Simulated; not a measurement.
# V2Se2O9: gradients and densities at the nuclei

Aim: the electric field gradients, contact densities and, where there is spin, contact fields at the nuclei of V2Se2O9, and how far they depend on positions and on the level of theory. The cell is a computed entry of the Materials Project. Planned: a single point, then r2SCAN, then a check of algorithm with n_extra_bands with shift.

Program: an electronic-structure code. Level of theory: DFT, PBE, plane-wave PAW, default files, scalar-relativistic, as far as a step names no other. These are calculated values, not measurements.

### 1 Starting point

Symmetry: P2_1/c, No. 14, monoclinic system. Conventional cell: a = 8.182 Å, b = 10.527 Å, c = 10.724 Å, α = 90.00°, β = 126.12°, γ = 90.00°. Around V (site symmetry 1) lie 5 O at 1.60 to 2.06 Å. V (site symmetry 1) has 5 O at 1.61 to 1.99 Å as nearest neighbours. Se (site symmetry 1) has 3 O at 1.73 to 1.77 Å as nearest neighbours. Se (site symmetry 1) has 3 O at 1.71 to 1.76 Å as nearest neighbours. Around O (site symmetry 1) lie 1 V at 1.60 Å. Around O (site symmetry 1) lie 1 Se at 1.77 Å and 1 V at 1.95 Å. O (site symmetry 1) is surrounded by 1 Se at 1.71 Å and 1 V at 2.06 Å. O (site symmetry 1) is surrounded by 1 Se at 1.74 Å and 1 V at 1.97 Å. Only part of the 13 independent sites is listed.

As a file:

```cif
data_structure
_symmetry_space_group_name_H-M 'P 1'
_symmetry_Int_Tables_number 1
_cell_length_a 8.1817
_cell_length_b 10.5271
_cell_length_c 10.7236
_cell_angle_alpha 90.000
_cell_angle_beta 126.124
_cell_angle_gamma 90.000
_cell_volume 746.05
loop_
_atom_site_label
_atom_site_type_symbol
_atom_site_fract_x
_atom_site_fract_y
_atom_site_fract_z
_atom_site_occupancy
V1 V 0.12751 0.46822 0.28244 1
V2 V 0.87249 0.96822 0.21756 1
V3 V 0.87249 0.53178 0.71756 1
V4 V 0.12751 0.03178 0.78244 1
V5 V 0.48134 0.39577 0.70788 1
V6 V 0.51867 0.89577 0.79212 1
V7 V 0.51867 0.60423 0.29212 1
V8 V 0.48134 0.10423 0.20788 1
Se1 Se 0.25098 0.16315 0.36199 1
Se2 Se 0.74902 0.66315 0.13801 1
Se3 Se 0.74902 0.83685 0.63801 1
Se4 Se 0.25098 0.33685 0.86199 1
Se5 Se 0.81215 0.34540 0.37159 1
Se6 Se 0.18785 0.84540 0.12841 1
Se7 Se 0.18785 0.65460 0.62841 1
Se8 Se 0.81215 0.15460 0.87159 1
O1 O 0.05303 0.41179 0.11782 1
O2 O 0.94697 0.91179 0.38218 1
O3 O 0.94697 0.58821 0.88218 1
O4 O 0.05303 0.08821 0.61782 1
O5 O 0.25301 0.32177 0.41818 1
O6 O 0.74699 0.82176 0.08181 1
O7 O 0.74699 0.67824 0.58181 1
O8 O 0.25301 0.17824 0.91819 1
O9 O 0.86770 0.42715 0.26293 1
O10 O 0.13230 0.92715 0.23708 1
O11 O 0.13230 0.57285 0.73708 1
O12 O 0.86770 0.07285 0.76292 1
O13 O 0.00765 0.63892 0.23613 1
O14 O 0.99235 0.13892 0.26387 1
O15 O 0.99235 0.36108 0.76387 1
O16 O 0.00765 0.86108 0.73613 1
O17 O 0.36127 0.54397 0.34896 1
O18 O 0.63873 0.04397 0.15104 1
O19 O 0.63873 0.45603 0.65104 1
O20 O 0.36127 0.95603 0.84896 1
O21 O 0.28263 0.52985 0.57908 1
O22 O 0.71737 0.02985 0.92092 1
O23 O 0.71737 0.47015 0.42092 1
O24 O 0.28263 0.97015 0.07908 1
O25 O 0.26213 0.31395 0.70729 1
O26 O 0.73787 0.81395 0.79271 1
O27 O 0.73787 0.68605 0.29271 1
O28 O 0.26213 0.18605 0.20729 1
O29 O 0.58530 0.22595 0.72444 1
O30 O 0.41470 0.72595 0.77556 1
O31 O 0.41470 0.77405 0.27556 1
O32 O 0.58530 0.27405 0.22444 1
O33 O 0.60289 0.44839 0.88219 1
O34 O 0.39711 0.94839 0.61781 1
O35 O 0.39711 0.55161 0.11781 1
O36 O 0.60289 0.05161 0.38219 1
```

### 2 Single point at the given positions

Contents of input.yaml:

```yaml
crystal:
  lattice:
    - [8.181693, 0.0, 0.0]
    - [0.0, 10.527116, 0.0]
    - [-6.321914, 0.0, 8.661915]
  atoms:
    - { symbol: V, position: [0.12751, 0.468217, 0.282437] }
    - { symbol: V, position: [0.87249, 0.968217, 0.217563] }
    - { symbol: V, position: [0.87249, 0.531783, 0.717563] }
    - { symbol: V, position: [0.12751, 0.031783, 0.782437] }
    - { symbol: V, position: [0.481335, 0.39577, 0.707879] }
    - { symbol: V, position: [0.518665, 0.89577, 0.792121] }
    - { symbol: V, position: [0.518665, 0.60423, 0.292121] }
    - { symbol: V, position: [0.481335, 0.10423, 0.207879] }
    - { symbol: Se, position: [0.250977, 0.163147, 0.361989] }
    - { symbol: Se, position: [0.749023, 0.663147, 0.138011] }
    - { symbol: Se, position: [0.749023, 0.836853, 0.638011] }
    - { symbol: Se, position: [0.250977, 0.336853, 0.861989] }
    - { symbol: Se, position: [0.812154, 0.3454, 0.371592] }
    - { symbol: Se, position: [0.187846, 0.8454, 0.128408] }
    - { symbol: Se, position: [0.187846, 0.6546, 0.628408] }
    - { symbol: Se, position: [0.812154, 0.1546, 0.871592] }
    - { symbol: O, position: [0.053027, 0.411787, 0.11782] }
    - { symbol: O, position: [0.946973, 0.911787, 0.38218] }
    - { symbol: O, position: [0.946973, 0.588213, 0.88218] }
    - { symbol: O, position: [0.053027, 0.088213, 0.61782] }
    - { symbol: O, position: [0.253008, 0.321765, 0.418185] }
    - { symbol: O, position: [0.746992, 0.821765, 0.081815] }
    - { symbol: O, position: [0.746992, 0.678235, 0.581815] }
    - { symbol: O, position: [0.253008, 0.178235, 0.918185] }
    - { symbol: O, position: [0.867697, 0.427152, 0.262925] }
    - { symbol: O, position: [0.132303, 0.927152, 0.237075] }
    - { symbol: O, position: [0.132303, 0.572848, 0.737075] }
    - { symbol: O, position: [0.867697, 0.072848, 0.762925] }
    - { symbol: O, position: [0.007648, 0.638917, 0.236134] }
    - { symbol: O, position: [0.992352, 0.138917, 0.263866] }
    - { symbol: O, position: [0.992352, 0.361083, 0.763866] }
    - { symbol: O, position: [0.007648, 0.861083, 0.736134] }
    - { symbol: O, position: [0.361268, 0.543968, 0.348959] }
    - { symbol: O, position: [0.638732, 0.043968, 0.151041] }
    - { symbol: O, position: [0.638732, 0.456032, 0.651041] }
    - { symbol: O, position: [0.361268, 0.956032, 0.848959] }
    - { symbol: O, position: [0.282634, 0.529846, 0.579079] }
    - { symbol: O, position: [0.717366, 0.029846, 0.920921] }
    - { symbol: O, position: [0.717366, 0.470154, 0.420921] }
    - { symbol: O, position: [0.282634, 0.970154, 0.079079] }
    - { symbol: O, position: [0.262132, 0.313948, 0.707294] }
    - { symbol: O, position: [0.737868, 0.813948, 0.792706] }
    - { symbol: O, position: [0.737868, 0.686052, 0.292706] }
    - { symbol: O, position: [0.262132, 0.186052, 0.207294] }
    - { symbol: O, position: [0.585296, 0.225951, 0.724444] }
    - { symbol: O, position: [0.414704, 0.725951, 0.775556] }
    - { symbol: O, position: [0.414704, 0.774049, 0.275556] }
    - { symbol: O, position: [0.585296, 0.274049, 0.224444] }
    - { symbol: O, position: [0.602891, 0.448387, 0.882193] }
    - { symbol: O, position: [0.397109, 0.948387, 0.617807] }
    - { symbol: O, position: [0.397109, 0.551613, 0.117807] }
    - { symbol: O, position: [0.602891, 0.051613, 0.382193] }
kpoints:
  mp_grid: { grid: [4, 3, 3] }
scf:
  occupations: { method: fermi_dirac, width: 0.02 }
hamiltonian:
  xc: pbe
  pseudopotentials: { kind: paw }
output:
  forces: true
  stress: true
  populations: true
  efg:
    quadrupole_moments_barn: { V: -0.052, O: -0.02558 }
    contact_densities: true
```

On the command line:

```sh
> dft run input.yaml --threads 4 --pin off --max-ram 8192MiB --backend cpu --events-out ev --progress --plain --runs-dir out
```

Standard output:

```text
Warning: RAYON_NUM_THREADS=4 ignored (pool sized by the plan → 4); use --threads N
Engine: dft, x86_64-unknown-linux-gnu
Pseudopotentials: kind: paw
Pseudopotential: V, paw, valence charge 13, recommended cutoff 420 eV (normal), V.paw
Pseudopotential: Se, paw, valence charge 16, recommended cutoff 420 eV (normal), Se.paw
Pseudopotential: O, paw, valence charge 6, recommended cutoff 420 eV (normal), O.paw
Functional definition: PBE
  parameter kappa = 0.804
  parameter beta = 0.06672455060314922
  exchange = pbe_x(kappa = kappa, mu = beta*pi^2/3)
  correlation = pbe_c(beta = beta)
Crystal: 52 atoms, lattice volume = 746.048 Å³
Basis set: ecut = 420 eV, 14601 PW (Γ), exchange–correlation on 120×144×144 points (8 copies of the dense FFT grid, shifted against one another)
Bands: 276, of which v1, the nominal top of the filled ones, is band 224 counted from 1 (223 counted from 0)
Symmetry: 4 space group operations
Space group: P21/c (ITA 14), of the structure as read, at distance tolerance 9.1e-5 Å
k-points: 14 of 36
Non-local potential: V, projectors of the file, l = 0: 3, l = 1: 2, l = 2: 3, l = 3: 1
Non-local potential: Se, projectors of the file, l = 0: 2, l = 1: 2, l = 2: 3, l = 3: 1
Non-local potential: O, projectors of the file, l = 0: 2, l = 1: 2, l = 2: 1
PAW form: soft (Blöchl's): semilocal exchange-correlation on the pseudo side does not see the compensation charge
PAW one-centre angular grid: V, 590 points (default); XC on 64 Gauss nodes
PAW one-centre angular grid: Se, 590 points (default); XC on 64 Gauss nodes
PAW one-centre angular grid: O, 110 points (default); XC on 64 Gauss nodes
Initial density: superposition of atomic densities (neutral atoms: chi_scale 0, normalization atom), corrected by the library's trained network
Initial wavefunctions: pseudopotential atomic-orbital guess
Functional: x = pbe(κ = 0.804, μ = 0.2195149727645171), c = pbe(β = 0.06672455060314922)
SCF iter   1: F=—  HF=-87471.545748 eV  |F-HF|=—  |Δ(HF+E_count)|=         —  Δρ=7.64e-3  dr2=5.20e-1  ethr=1.77e-3  ⟨swp⟩=6.0  Hψ=13486  notcnv=0  defer=302
preconditioner: auto → Resta (q_TF=auto, 2.506 Å⁻¹)  ε∞=5.9  [insulator: Δε(μ)=1.989 eV  Ē_g=10.704 eV  σ=0.020 eV  W_gap=1.00  n_scr=202 (ndim 8)  ℏωp=23.7 eV  f_vac=0.174  D(μ)=0.00/eV (n_scr^D=0)  ε∞_Penn≈5.9]
SCF iter   2: F=—  HF=-87471.480531 eV  |F-HF|=—  |Δ(HF+E_count)|=   6.52e-2  Δρ=5.50e-3  dr2=2.06e-1  ethr=1.16e-4  ⟨swp⟩=2.7  Hψ=7517  notcnv=0  defer=672
SCF iter   3: F=—  HF=-87471.471279 eV  |F-HF|=—  |Δ(HF+E_count)|=   9.25e-3  Δρ=4.18e-3  dr2=1.48e-1  ethr=4.60e-5  ⟨swp⟩=2.0  Hψ=5712  notcnv=0  defer=672
[... 7 lines left out ...]
SCF iter  11: F=—  HF=-87471.458276 eV  |F-HF|=—  |Δ(HF+E_count)|=   1.81e-6  Δρ=9.27e-6  dr2=6.95e-7  ethr=6.12e-10  ⟨swp⟩=2.0  Hψ=4704  notcnv=0  defer=672
SCF iter  12: F=—  HF=-87471.458276 eV  |F-HF|=—  |Δ(HF+E_count)|=   2.96e-7  Δρ=3.51e-6  dr2=1.03e-7  ethr=1.55e-10  ⟨swp⟩=2.0  Hψ=4807  notcnv=0  defer=672
SCF iter  13: F=-87471.458276 eV  HF=-87471.458276 eV  |F-HF|=5.48e-8  |Δ(HF+E_count)|=   4.86e-8  Δρ=3.19e-6  dr2=9.30e-8  ethr=2.23e-11  ⟨swp⟩=8.0  Hψ=14859  notcnv=0
SCF 1 converged in 13 iterations: F = -87471.458276 eV  dr2 = 9.30e-8
SCF converged after 13 iterations
Free energy (F): -87471.458276 eV
Harris-Foulkes:  -87471.458276 eV  (|F-HF|=5.48e-8)
Internal energy: -87471.458276 eV  (E = F + TS)
E sigma→0 (E₀):  -87471.458276 eV
Fermi energy:    4.924336 eV
--- Per-component energies (eV) ---
[... 14 lines left out ...]
--- Forces (eV/Å), atoms counted from 1 ---
  atom   1  V      0.74518398    -0.30090080    -0.93176188
  atom   2  V     -0.74518398    -0.30090080     0.93176188
  atom   3  V     -0.74518398     0.30090080     0.93176188
  atom   4  V      0.74518398     0.30090080    -0.93176188
  atom   5  V      0.11818704     0.47542150     1.12068450
  atom   6  V     -0.11818704     0.47542150    -1.12068450
[... 46 lines left out ...]
  max |Σ_I F_I| component: 5.55e-17 eV/Å
--- Stress (GPa, compression-positive) ---
[... 56 lines left out ...]
            electrostatic potential = -619.719501 V   contact ρ = 2159.077339 e/Å³
  atom  27  O  V_zz =   +14.209884   η = 0.2506   by run symmetry: allowed   C_q = -8.7891 MHz
            electrostatic potential = -619.719501 V   contact ρ = 2159.077339 e/Å³
  atom  28  O  V_zz =   +14.209884   η = 0.2506   by run symmetry: allowed   C_q = -8.7891 MHz
            electrostatic potential = -619.719501 V   contact ρ = 2159.077339 e/Å³
  atom  29  O  V_zz =   +13.500938   η = 0.3619   by run symmetry: allowed   C_q = -8.3506 MHz
            electrostatic potential = -619.639770 V   contact ρ = 2159.701758 e/Å³
  atom  30  O  V_zz =   +13.500938   η = 0.3619   by run symmetry: allowed   C_q = -8.3506 MHz
            electrostatic potential = -619.639770 V   contact ρ = 2159.701758 e/Å³
  atom  31  O  V_zz =   +13.500938   η = 0.3619   by run symmetry: allowed   C_q = -8.3506 MHz
            electrostatic potential = -619.639770 V   contact ρ = 2159.701758 e/Å³
  atom  32  O  V_zz =   +13.500938   η = 0.3619   by run symmetry: allowed   C_q = -8.3506 MHz
            electrostatic potential = -619.639770 V   contact ρ = 2159.701758 e/Å³
  atom  33  O  V_zz =    -5.452745   η = 0.1500   by run symmetry: allowed   C_q = +3.3726 MHz
            electrostatic potential = -619.934119 V   contact ρ = 2159.089561 e/Å³
  atom  34  O  V_zz =    -5.452745   η = 0.1500   by run symmetry: allowed   C_q = +3.3726 MHz
            electrostatic potential = -619.934119 V   contact ρ = 2159.089561 e/Å³
  atom  35  O  V_zz =    -5.452745   η = 0.1500   by run symmetry: allowed   C_q = +3.3726 MHz
            electrostatic potential = -619.934119 V   contact ρ = 2159.089561 e/Å³
  atom  36  O  V_zz =    -5.452745   η = 0.1500   by run symmetry: allowed   C_q = +3.3726 MHz
            electrostatic potential = -619.934119 V   contact ρ = 2159.089561 e/Å³
  atom  37  O  V_zz =   +13.355168   η = 0.3566   by run symmetry: allowed   C_q = -8.2605 MHz
            electrostatic potential = -619.513012 V   contact ρ = 2159.269798 e/Å³
  atom  38  O  V_zz =   +13.355168   η = 0.3566   by run symmetry: allowed   C_q = -8.2605 MHz
            electrostatic potential = -619.513012 V   contact ρ = 2159.269798 e/Å³
  atom  39  O  V_zz =   +13.355168   η = 0.3566   by run symmetry: allowed   C_q = -8.2605 MHz
            electrostatic potential = -619.513012 V   contact ρ = 2159.269798 e/Å³
  atom  40  O  V_zz =   +13.355168   η = 0.3566   by run symmetry: allowed   C_q = -8.2605 MHz
            electrostatic potential = -619.513012 V   contact ρ = 2159.269798 e/Å³
  atom  41  O  V_zz =   +13.299392   η = 0.1487   by run symmetry: allowed   C_q = -8.2260 MHz
            electrostatic potential = -619.704367 V   contact ρ = 2159.914542 e/Å³
  atom  42  O  V_zz =   +13.299392   η = 0.1487   by run symmetry: allowed   C_q = -8.2260 MHz
            electrostatic potential = -619.704367 V   contact ρ = 2159.914542 e/Å³
  atom  43  O  V_zz =   +13.299392   η = 0.1487   by run symmetry: allowed   C_q = -8.2260 MHz
            electrostatic potential = -619.704367 V   contact ρ = 2159.914542 e/Å³
  atom  44  O  V_zz =   +13.299392   η = 0.1487   by run symmetry: allowed   C_q = -8.2260 MHz
            electrostatic potential = -619.704367 V   contact ρ = 2159.914542 e/Å³
  atom  45  O  V_zz =   +13.363385   η = 0.2323   by run symmetry: allowed   C_q = -8.2655 MHz
            electrostatic potential = -619.517027 V   contact ρ = 2159.378251 e/Å³
  atom  46  O  V_zz =   +13.363385   η = 0.2323   by run symmetry: allowed   C_q = -8.2655 MHz
            electrostatic potential = -619.517027 V   contact ρ = 2159.378251 e/Å³
  atom  47  O  V_zz =   +13.363385   η = 0.2323   by run symmetry: allowed   C_q = -8.2655 MHz
            electrostatic potential = -619.517027 V   contact ρ = 2159.378251 e/Å³
  atom  48  O  V_zz =   +13.363385   η = 0.2323   by run symmetry: allowed   C_q = -8.2655 MHz
            electrostatic potential = -619.517027 V   contact ρ = 2159.378251 e/Å³
  atom  49  O  V_zz =    -2.591677   η = 0.9926   by run symmetry: allowed   C_q = +1.6030 MHz
            electrostatic potential = -619.399394 V   contact ρ = 2162.826697 e/Å³
  atom  50  O  V_zz =    -2.591677   η = 0.9926   by run symmetry: allowed   C_q = +1.6030 MHz
            electrostatic potential = -619.399394 V   contact ρ = 2162.826697 e/Å³
  atom  51  O  V_zz =    -2.591677   η = 0.9926   by run symmetry: allowed   C_q = +1.6030 MHz
            electrostatic potential = -619.399394 V   contact ρ = 2162.826697 e/Å³
  atom  52  O  V_zz =    -2.591677   η = 0.9926   by run symmetry: allowed   C_q = +1.6030 MHz
            electrostatic potential = -619.399394 V   contact ρ = 2162.826697 e/Å³
--- Band table (eV; the first three rows and the last of 14) ---
[... 4 lines left out ...]
--- Löwdin populations: 52 sites ---
  site symbol       q [e]
[... 52 lines left out ...]
  spilling = 0.005581 (of n_electrons = 448.000000)
```

Wall time 4.3 min (4 threads of Intel Xeon at 2.50GHz (Skylake/Cascade Lake), shared host); peak memory 4.9 GiB.

The run ends with gap on the mesh 1.86 eV, largest force 1.363 eV/Å, pressure -2.9 GPa.

Site by site (atoms counted from 1):

| site | atoms | first shell | V_zz (10²¹ V/m²) | η | C_Q (MHz) |
| --- | --- | --- | --- | --- | --- |
| V1 | 1, 2, 3, 4 | 5 O at 1.60–2.06 Å | -2.24 | 0.43 | 2.82 (⁵¹V) |
| V5 | 5, 6, 7, 8 | 5 O at 1.61–1.99 Å | -3.49 | 0.31 | 4.39 (⁵¹V) |
| Se9 | 9, 10, 11, 12 | 3 O at 1.73–1.77 Å | -30.5 | 0.24 | – |
| Se13 | 13, 14, 15, 16 | 3 O at 1.71–1.76 Å | -30.2 | 0.18 | – |
| O17 | 17, 18, 19, 20 | 1 V at 1.60 Å | 2.58 | 0.70 | -1.59 (¹⁷O) |
| O21 | 21, 22, 23, 24 | 1 Se at 1.77 Å, 1 V at 1.95 Å, angle 127°; also 1 V at 2.63 Å | 12.85 | 0.35 | -7.95 (¹⁷O) |
| O25 | 25, 26, 27, 28 | 1 Se at 1.71 Å, 1 V at 2.06 Å, angle 135° | 14.21 | 0.25 | -8.79 (¹⁷O) |
| O29 | 29, 30, 31, 32 | 1 Se at 1.74 Å, 1 V at 1.97 Å, angle 122° | 13.50 | 0.36 | -8.35 (¹⁷O) |
| O33 | 33, 34, 35, 36 | 2 V at 1.79–1.83 Å, angle 145° | -5.45 | 0.15 | 3.37 (¹⁷O) |
| O37 | 37, 38, 39, 40 | 1 Se at 1.76 Å, 1 V at 1.97 Å, angle 131°; also 1 V at 2.72 Å | 13.36 | 0.36 | -8.26 (¹⁷O) |
| O41 | 41, 42, 43, 44 | 1 Se at 1.73 Å, 1 V at 1.99 Å, angle 120° | 13.30 | 0.15 | -8.23 (¹⁷O) |
| O45 | 45, 46, 47, 48 | 1 Se at 1.75 Å, 1 V at 1.94 Å, angle 131° | 13.36 | 0.23 | -8.27 (¹⁷O) |
| O49 | 49, 50, 51, 52 | 1 V at 1.61 Å; also 2 Se at 3.00–3.19 Å | -2.59 | 0.99 | 1.60 (¹⁷O) |

C_Q = eQV_zz/h, which is 24.18 MHz for Q = 1 b and V_zz = 10²¹ V/m²; η = (V_xx − V_yy)/V_zz. Nuclear quadrupole moments: year-2017 set (Pyykkö). A dash under C_Q marks elements without a common quadrupolar isotope.

Direction of the V_zz axis (Cartesian unit vector):

| site | atom | x | y | z |
| --- | --- | --- | --- | --- |
| V1 | 1 | 0.43 | 0.67 | 0.60 |
| V5 | 5 | 0.87 | 0.21 | -0.45 |
| Se9 | 9 | 0.27 | -0.54 | 0.79 |
| Se13 | 13 | 0.24 | -0.60 | 0.77 |
| O17 | 17 | -0.27 | 0.87 | -0.40 |
| O21 | 21 | -0.21 | 0.96 | 0.19 |
| O25 | 25 | 0.73 | 0.51 | -0.47 |
| O29 | 29 | 0.84 | -0.25 | 0.48 |
| O33 | 33 | -0.25 | 0.38 | 0.89 |
| O37 | 37 | -0.60 | 0.78 | 0.14 |

(Part 1 of 3 ends here.)
